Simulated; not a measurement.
# Ti3O: the cost of one run

Method: DFT PBE, scalar-relativistic, plane waves, PAW.

6 further runs of the same task are left out: 6 set aside as unsound or not needed.

## Step 1: Starting point

It takes space group Cm (No. 8, monoclinic). The conventional cell has a = 3.255 Å, b = 4.604 Å, c = 19.826 Å, α = 90.00°, β = 90.00°, γ = 90.00°. Ti (site symmetry m) is surrounded by 6 Ti at 2.71 to 2.82 Å. Around Ti (site symmetry m) lie 8 Ti at 2.70 to 2.82 Å. Ti (site symmetry m) has 1 O at 1.78 Å as nearest neighbours. Around O (site symmetry m) lie 1 Ti at 1.78 Å.

Coordinates:

```
CELL_PARAMETERS angstrom
2.81920 0.00000 0.00000
-0.93973 2.65797 0.00000
0.00000 0.00000 19.82638
ATOMIC_POSITIONS crystal
Ti 0.50000 0.50000 0.20175
Ti 0.00000 0.00000 0.31117
Ti 0.50000 0.50000 0.41996
O 0.66667 0.66667 0.50571
```

This is the geometry of the first run shown, built on a cell relaxed beforehand with the same method.

## Step 2: What is varied

Atoms count from 1 in the order of the input.

O is moved over the surface cell; relaxed at each place: the height of the adsorbate's atoms; substrate rigid; the origin of the map has the adsorbate above Ti3.

- position of O4 along the first surface vector, from above Ti3: 6 values from 0.000 to 0.833, periodic
- position of O4 along the second surface vector, from above Ti3: 6 values from 0.000 to 0.833, periodic

Relaxed at each point: the height of the adsorbate's atoms; substrate rigid. Points are written as (first, second).

The two vectors of the plane (Å): (2.819, 0.000, 0.000); (-0.940, 2.658, 0.000).

## Step 3: The run at (1/6, 1/6) of the map's two axes

input.yaml

```yaml
crystal:
  lattice:
    - [2.8192036113, 0.0, 0.0]
    - [-0.9397345371, 2.6579706548, 0.0]
    - [0.0, 0.0, 19.8263798066]
  atoms:
    - { symbol: Ti, position: [0.5, 0.5, 0.2017514059] }
    - { symbol: Ti, position: [0.0, 0.0, 0.3111715142] }
    - { symbol: Ti, position: [0.5, 0.5, 0.419964708] }
    - { symbol: O, position: [0.6666666667, 0.6666666667, 0.5057090555] }
basis:
  ecutwfc: 420
kpoints:
  mp_grid: { grid: [10, 10, 1] }
hamiltonian:
  xc: pbe
  pseudopotentials: { kind: paw, paw: { folder: soft_1 } }
scf:
  occupations: { method: gaussian, width: 0.1 }
output:
  forces: true
  eigenvalues: true
relax:
  adjacent_minimum: "off"
  f_tol: 0.025
  max_steps: 16
  constraints: [{ sites: [0, 1, 2] }, { sites: [3], fix: xy }]
efield:
  axis: 3
  dipole_correction: true
  ramp_width: 0.04
```

Command:

```console
> dft run input.yaml --threads 1 --pin off --max-ram 3072MiB --backend cpu --events-out ev --progress --plain --runs-dir out
```

**Question.** How long does this run take on 1 thread of Arm Neoverse V2, shared host, and how much memory does it need?

About 68 s, with a peak of 0.39 GiB.
